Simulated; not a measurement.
# WF (quartet): PBE, BLYP, r2SCAN, B97M-V, PBE0, B3LYP over vertical spin and charge gaps, def2-QZVPP

Aim: run WF (quartet) with these functionals over vertical spin and charge gaps, and hold them against the top wave-function level at the same points.

Computed with an electronic-structure code, Gaussian basis. Level: def2-QZVPP, all electrons in the functionals.

Plan: PBE, BLYP, r2SCAN, B97M-V, PBE0, B3LYP, at charge 0, quartet; charge 0, doublet; charge 0, sextet; charge 1, triplet; charge 1, quintet.

**1. The system**

The geometry is a PBE0/def2-TZVP stationary point (not a proven minimum). No spin-orbit coupling is included. Elements past krypton take def2 core potentials.

2 atoms, charge 0, spin multiplicity 4.

Atoms are counted from 1 here; the program's logs count them from 0.

Bond lengths: W1–F2 1.838 Å.

No dispersion term is added; B97M-V holds VV10 nonlocal correlation. B3LYP takes the VWN-RPA correlation.

The geometry shown and the zero of energy belong to the point charge 0, quartet. The yardstick, UCCSD(T), and other wave-function levels (R restricted, U unrestricted, valence and pair active spaces) come from earlier runs.

**2. PBE, charge 0, quartet**

Contents of in.yaml:

```yaml
crystal:
  periodic: [false, false, false]
  atoms:
    - {symbol: W, position_ang: [0.000000, 0.000000, 0.000000]}
    - {symbol: F, position_ang: [0.000000, 0.000000, 1.838237]}
basis:
  gaussian: {orbitals: "def2-QZVPP.json"}
magnetization: {spin_polarized: true, initial_magnetization: 3}
hamiltonian: {xc: {name: PBE}}
output: {orbitals: {seedname: orbitals}}
```

Run with:

```bash
dft run in.yaml --threads 2 --pin off --events-out ev --progress --plain --max-ram 24576MiB --backend cuda --devices 0, --max-vram 18GiB
```

The log of the run (excerpt; [...] marks lines left out):

```text
Functional definition: PBE
  name "PBE"
  cite "Perdew, Burke & Ernzerhof, Phys. Rev. Lett. 77, 3865 (1996) doi:10.1103/PhysRevLett.77.3865"
  parent pbe
[...]
606 factors; their error is unknown
[...]
mean field -4539.69159400 eV, -166.8305889661 hartree, gradient 2.0e-5 eV, S^2 4.198171; 17 other end points of the search recorded, 0 dependent functions left out
reference -4539.69163286 eV, -166.8305903943 hartree; 13, 10 occupied and 125, 128 virtual orbitals, 606 factors
Total energy: -4539.69163286 eV, -166.8305903943 hartree
```

It took 40 s on 1 × H100 (card shared with other runs) with 2 threads of AMD EPYC 7R13, shared host; peak host memory 0.79 GiB.

From the report: ⟨S²⟩ of the determinant 4.198 (pure quartet: 3.75).

**3. PBE, charge 0, doublet**

Edit in.yaml of step 2 so:

```diff
@@ -7,3 +7,3 @@
   gaussian: {orbitals: "def2-QZVPP.json"}
-magnetization: {spin_polarized: true, initial_magnetization: 3}
+magnetization: {spin_polarized: true, initial_magnetization: 1}
 hamiltonian: {xc: {name: PBE}}
```

Launched as before.

The log of the run (excerpt; [...] marks lines left out):

```text
Functional definition: PBE
  name "PBE"
  cite "Perdew, Burke & Ernzerhof, Phys. Rev. Lett. 77, 3865 (1996) doi:10.1103/PhysRevLett.77.3865"
  parent pbe
[...]
606 factors; their error is unknown
[...]
mean field -4539.22746750 eV, -166.8135326319 hartree, gradient 4.5e-6 eV, S^2 2.262426; 0 other end points of the search recorded, 0 dependent functions left out
reference -4539.22750626 eV, -166.8135340562 hartree; 12, 11 occupied and 126, 127 virtual orbitals, 606 factors
Total energy: -4539.22750626 eV, -166.8135340562 hartree
```

Run time: 18 s. Hardware: 1 × H100 (card shared with other runs) with 2 threads of AMD EPYC 7R13, shared host; peak host memory 0.79 GiB.

From the report: ⟨S²⟩ of the determinant 2.262 (pure doublet: 0.75). The determinant is far from a pure spin state, so its energy mixes those of several spin states (harmless only where they are near-degenerate, as at dissociation).

From charge 0, quartet: +10.7 kcal/mol.

**4. PBE, charge 0, sextet**

Edit in.yaml of step 3 so:

```diff
@@ -7,3 +7,3 @@
   gaussian: {orbitals: "def2-QZVPP.json"}
-magnetization: {spin_polarized: true, initial_magnetization: 1}
+magnetization: {spin_polarized: true, initial_magnetization: 5}
 hamiltonian: {xc: {name: PBE}}
```

Launched as before.

The log of the run (excerpt; [...] marks lines left out):

```text
Functional definition: PBE
  name "PBE"
  cite "Perdew, Burke & Ernzerhof, Phys. Rev. Lett. 77, 3865 (1996) doi:10.1103/PhysRevLett.77.3865"
  parent pbe
[...]
606 factors; their error is unknown
[...]
mean field -4540.16332868 eV, -166.8479248958 hartree, gradient 3.7e-5 eV, S^2 8.754837; 3 other end points of the search recorded, 0 dependent functions left out
reference -4540.16337447 eV, -166.8479265784 hartree; 14, 9 occupied and 124, 129 virtual orbitals, 606 factors
Total energy: -4540.16337447 eV, -166.8479265784 hartree
```

Wall time 12 s (1 × H100 (card shared with other runs) with 2 threads of AMD EPYC 7R13, shared host); peak host memory 0.78 GiB.

From the report: ⟨S²⟩ of the determinant 8.755 (pure sextet: 8.75).

From charge 0, quartet: -10.9 kcal/mol.

**5. PBE, charge 1, triplet**

Edit in.yaml of step 4 so:

```diff
@@ -7,3 +7,4 @@
   gaussian: {orbitals: "def2-QZVPP.json"}
-magnetization: {spin_polarized: true, initial_magnetization: 5}
+total_charge: 1
+magnetization: {spin_polarized: true, initial_magnetization: 2}
 hamiltonian: {xc: {name: PBE}}
```

Launched as before.

The log of the run (excerpt; [...] marks lines left out):

```text
Functional definition: PBE
  name "PBE"
  cite "Perdew, Burke & Ernzerhof, Phys. Rev. Lett. 77, 3865 (1996) doi:10.1103/PhysRevLett.77.3865"
  parent pbe
[...]
606 factors; their error is unknown
[...]
mean field -4531.26764052 eV, -166.5210143854 hartree, gradient 1.3e-5 eV, S^2 2.973821; 7 other end points of the search recorded, 0 dependent functions left out
reference -4531.26767242 eV, -166.5210155579 hartree; 12, 10 occupied and 126, 128 virtual orbitals, 606 factors
Total energy: -4531.26767242 eV, -166.5210155579 hartree
```

It took 21 s on 1 × H100 (card shared with other runs) with 2 threads of AMD EPYC 7R13, shared host; peak host memory 0.82 GiB.

From the report: ⟨S²⟩ of the determinant 2.974 (pure triplet: 2.00). The determinant is far from a pure spin state, so its energy mixes those of several spin states (harmless only where they are near-degenerate, as at dissociation).

From charge 0, quartet: +194.3 kcal/mol.

**6. PBE, charge 1, quintet**

Edit in.yaml of step 5 so:

```diff
@@ -8,3 +8,3 @@
 total_charge: 1
-magnetization: {spin_polarized: true, initial_magnetization: 2}
+magnetization: {spin_polarized: true, initial_magnetization: 4}
 hamiltonian: {xc: {name: PBE}}
```

Same command.

The log of the run (excerpt; [...] marks lines left out):

```text
Functional definition: PBE
  name "PBE"
  cite "Perdew, Burke & Ernzerhof, Phys. Rev. Lett. 77, 3865 (1996) doi:10.1103/PhysRevLett.77.3865"
  parent pbe
[...]
606 factors; their error is unknown
[...]
mean field -4532.07367441 eV, -166.5506355847 hartree, gradient 3.0e-5 eV, S^2 6.011851; 10 other end points of the search recorded, 0 dependent functions left out
reference -4532.07371036 eV, -166.5506369060 hartree; 13, 9 occupied and 125, 129 virtual orbitals, 606 factors
Total energy: -4532.07371036 eV, -166.5506369060 hartree
```

Wall time 27 s (1 × H100 (card shared with other runs) with 2 threads of AMD EPYC 7R13, shared host); peak host memory 0.78 GiB.

From the report: ⟨S²⟩ of the determinant 6.012 (pure quintet: 6.00).

From charge 0, quartet: +175.7 kcal/mol.

**7. BLYP, charge 0, quartet**

Contents of in.yaml:

```yaml
crystal:
  periodic: [false, false, false]
  atoms:
    - {symbol: W, position_ang: [0.000000, 0.000000, 0.000000]}
    - {symbol: F, position_ang: [0.000000, 0.000000, 1.838237]}
basis:
  gaussian: {orbitals: "def2-QZVPP.json"}
magnetization: {spin_polarized: true, initial_magnetization: 3}
hamiltonian: {xc: {name: BLYP}}
```

The command is unchanged.

The log of the run (excerpt; [...] marks lines left out):

```text
Functional definition: BLYP
  name "BLYP"
  cite "Becke, Phys. Rev. A 38, 3098 (1988) doi:10.1103/PhysRevA.38.3098"
  cite "Lee, Yang & Parr, Phys. Rev. B 37, 785 (1988) doi:10.1103/PhysRevB.37.785"
[...]
606 factors; their error is unknown
[...]
mean field -4540.91081301 eV, -166.8753944384 hartree, gradient 4.0e-6 eV, S^2 3.904611; 17 other end points of the search recorded, 0 dependent functions left out
reference -4540.91105865 eV, -166.8754034652 hartree; 13, 10 occupied and 125, 128 virtual orbitals, 606 factors
Total energy: -4540.91105865 eV, -166.8754034652 hartree
```

Run time: 64 s. Hardware: 1 × H100 (card shared with other runs) with 2 threads of AMD EPYC 7R13, shared host; peak host memory 0.79 GiB.

From the report: ⟨S²⟩ of the determinant 3.905 (pure quartet: 3.75).

**8. BLYP, charge 0, doublet**

Edit in.yaml of step 7 so:

```diff
@@ -7,3 +7,3 @@
   gaussian: {orbitals: "def2-QZVPP.json"}
-magnetization: {spin_polarized: true, initial_magnetization: 3}
+magnetization: {spin_polarized: true, initial_magnetization: 1}
 hamiltonian: {xc: {name: BLYP}}
```

Launched as before.

The log of the run (excerpt; [...] marks lines left out):

```text
Functional definition: BLYP
  name "BLYP"
  cite "Becke, Phys. Rev. A 38, 3098 (1988) doi:10.1103/PhysRevA.38.3098"
  cite "Lee, Yang & Parr, Phys. Rev. B 37, 785 (1988) doi:10.1103/PhysRevB.37.785"
[...]
606 factors; their error is unknown
[...]
mean field -4540.50368692 eV, -166.8604328303 hartree, gradient 5.3e-6 eV, S^2 2.111250; 5 other end points of the search recorded, 0 dependent functions left out
reference -4540.50393393 eV, -166.8604419080 hartree; 12, 11 occupied and 126, 127 virtual orbitals, 606 factors
Total energy: -4540.50393393 eV, -166.8604419080 hartree
```

Run time: 36 s. Hardware: 1 × H100 (card shared with other runs) with 2 threads of AMD EPYC 7R13, shared host; peak host memory 0.82 GiB.

From the report: ⟨S²⟩ of the determinant 2.111 (pure doublet: 0.75). The determinant is far from a pure spin state, so its energy mixes those of several spin states (harmless only where they are near-degenerate, as at dissociation).

From charge 0, quartet: +9.4 kcal/mol.

**9. BLYP, charge 0, sextet**

Edit in.yaml of step 8 so:

```diff
@@ -7,3 +7,3 @@
   gaussian: {orbitals: "def2-QZVPP.json"}
-magnetization: {spin_polarized: true, initial_magnetization: 1}
+magnetization: {spin_polarized: true, initial_magnetization: 5}
 hamiltonian: {xc: {name: BLYP}}
```

Launched as before.

The log of the run (excerpt; [...] marks lines left out):

```text
Functional definition: BLYP
  name "BLYP"
  cite "Becke, Phys. Rev. A 38, 3098 (1988) doi:10.1103/PhysRevA.38.3098"
  cite "Lee, Yang & Parr, Phys. Rev. B 37, 785 (1988) doi:10.1103/PhysRevB.37.785"
[...]
606 factors; their error is unknown
[...]
mean field -4540.99782295 eV, -166.8785919946 hartree, gradient 2.3e-5 eV, S^2 8.752612; 4 other end points of the search recorded, 0 dependent functions left out
reference -4540.99807538 eV, -166.8786012710 hartree; 14, 9 occupied and 124, 129 virtual orbitals, 606 factors
Total energy: -4540.99807538 eV, -166.8786012710 hartree
```

Run time: 10 s. Hardware: 1 × H100 (card shared with other runs) with 2 threads of AMD EPYC 7R13, shared host; peak host memory 0.77 GiB.

From the report: ⟨S²⟩ of the determinant 8.753 (pure sextet: 8.75).

From charge 0, quartet: -2.0 kcal/mol.

**10. BLYP, charge 1, triplet**

Edit in.yaml of step 9 so:

```diff
@@ -7,3 +7,4 @@
   gaussian: {orbitals: "def2-QZVPP.json"}
-magnetization: {spin_polarized: true, initial_magnetization: 5}
+total_charge: 1
+magnetization: {spin_polarized: true, initial_magnetization: 2}
 hamiltonian: {xc: {name: BLYP}}
```

Launched as before.

The log of the run (excerpt; [...] marks lines left out):

```text
Functional definition: BLYP
  name "BLYP"
  cite "Becke, Phys. Rev. A 38, 3098 (1988) doi:10.1103/PhysRevA.38.3098"
  cite "Lee, Yang & Parr, Phys. Rev. B 37, 785 (1988) doi:10.1103/PhysRevB.37.785"
[...]
606 factors; their error is unknown
[...]
mean field -4532.55244573 eV, -166.5682301061 hartree, gradient 2.7e-6 eV, S^2 2.956556; 26 other end points of the search recorded, 0 dependent functions left out
reference -4532.55268019 eV, -166.5682387224 hartree; 12, 10 occupied and 126, 128 virtual orbitals, 606 factors
Total energy: -4532.55268019 eV, -166.5682387224 hartree
```

It took 33 s on 1 × H100 (card shared with other runs) with 2 threads of AMD EPYC 7R13, shared host; peak host memory 0.81 GiB.

From the report: ⟨S²⟩ of the determinant 2.957 (pure triplet: 2.00). The determinant is far from a pure spin state, so its energy mixes those of several spin states (harmless only where they are near-degenerate, as at dissociation).

From charge 0, quartet: +192.7 kcal/mol.

**11. BLYP, charge 1, quintet**

Edit in.yaml of step 10 so:

```diff
@@ -8,3 +8,3 @@
 total_charge: 1
-magnetization: {spin_polarized: true, initial_magnetization: 2}
+magnetization: {spin_polarized: true, initial_magnetization: 4}
 hamiltonian: {xc: {name: BLYP}}
```

The command is unchanged.

The log of the run (excerpt; [...] marks lines left out):

```text
Functional definition: BLYP
  name "BLYP"
  cite "Becke, Phys. Rev. A 38, 3098 (1988) doi:10.1103/PhysRevA.38.3098"
  cite "Lee, Yang & Parr, Phys. Rev. B 37, 785 (1988) doi:10.1103/PhysRevB.37.785"
[...]
606 factors; their error is unknown
[...]
mean field -4533.15494764 eV, -166.5903716429 hartree, gradient 3.1e-5 eV, S^2 6.006525; 9 other end points of the search recorded, 0 dependent functions left out
reference -4533.15518455 eV, -166.5903803492 hartree; 13, 9 occupied and 125, 129 virtual orbitals, 606 factors
Total energy: -4533.15518455 eV, -166.5903803492 hartree
```

Wall time 23 s (1 × H100 (card shared with other runs) with 2 threads of AMD EPYC 7R13, shared host); peak host memory 0.78 GiB.

From the report: ⟨S²⟩ of the determinant 6.007 (pure quintet: 6.00).

From charge 0, quartet: +178.9 kcal/mol.

**12. r2SCAN, charge 0, quartet**

Contents of in.yaml:

```yaml
crystal:
  periodic: [false, false, false]
  atoms:
    - {symbol: W, position_ang: [0.000000, 0.000000, 0.000000]}
    - {symbol: F, position_ang: [0.000000, 0.000000, 1.838237]}
basis:
  gaussian: {orbitals: "def2-QZVPP.json"}
magnetization: {spin_polarized: true, initial_magnetization: 3}
hamiltonian: {xc: {name: r2SCAN}}
```

Same command.

The log of the run (excerpt; [...] marks lines left out):

```text
Functional definition: r2SCAN
  name "r2SCAN"
  cite "Furness, Kaplan, Ning, Perdew & Sun, J. Phys. Chem. Lett. 11, 8208 (2020) doi:10.1021/acs.jpclett.0c02405"
  cite "Furness, Kaplan, Ning, Perdew & Sun, J. Phys. Chem. Lett. 11, 9248 (2020) doi:10.1021/acs.jpclett.0c03077"
  parent r2scan
[...]
606 factors; their error is unknown
[...]
mean field -4541.23717485 eV, -166.8873880147 hartree, gradient 1.8e-5 eV, S^2 4.451731; 16 other end points of the search recorded, 0 dependent functions left out
reference -4541.23719699 eV, -166.8873888281 hartree; 13, 10 occupied and 125, 128 virtual orbitals, 606 factors
Total energy: -4541.23719699 eV, -166.8873888281 hartree
```

Wall time 35 s (1 × H100 (card shared with other runs) with 2 threads of AMD EPYC 7R13, shared host); peak host memory 0.81 GiB.

From the report: ⟨S²⟩ of the determinant 4.452 (pure quartet: 3.75). The determinant is far from a pure spin state, so its energy mixes those of several spin states (harmless only where they are near-degenerate, as at dissociation).

**13. r2SCAN, charge 0, doublet**

Edit in.yaml of step 12 so:

```diff
@@ -7,3 +7,3 @@
   gaussian: {orbitals: "def2-QZVPP.json"}
-magnetization: {spin_polarized: true, initial_magnetization: 3}
+magnetization: {spin_polarized: true, initial_magnetization: 1}
 hamiltonian: {xc: {name: r2SCAN}}
```

Same command.

The log of the run (excerpt; [...] marks lines left out):

```text
Functional definition: r2SCAN
  name "r2SCAN"
  cite "Furness, Kaplan, Ning, Perdew & Sun, J. Phys. Chem. Lett. 11, 8208 (2020) doi:10.1021/acs.jpclett.0c02405"
  cite "Furness, Kaplan, Ning, Perdew & Sun, J. Phys. Chem. Lett. 11, 9248 (2020) doi:10.1021/acs.jpclett.0c03077"
  parent r2scan
[...]
606 factors; their error is unknown
[...]
mean field -4540.81673676 eV, -166.8719371998 hartree, gradient 4.0e-6 eV, S^2 2.398762; 22 other end points of the search recorded, 0 dependent functions left out
reference -4540.81675727 eV, -166.8719379537 hartree; 12, 11 occupied and 126, 127 virtual orbitals, 606 factors
Total energy: -4540.81675727 eV, -166.8719379537 hartree
```

Run time: 56 s. Hardware: 1 × H100 (card shared with other runs) with 2 threads of AMD EPYC 7R13, shared host; peak host memory 0.83 GiB.

From the report: ⟨S²⟩ of the determinant 2.399 (pure doublet: 0.75). The determinant is far from a pure spin state, so its energy mixes those of several spin states (harmless only where they are near-degenerate, as at dissociation).

From charge 0, quartet: +9.7 kcal/mol.

[end of part 1 of 3]
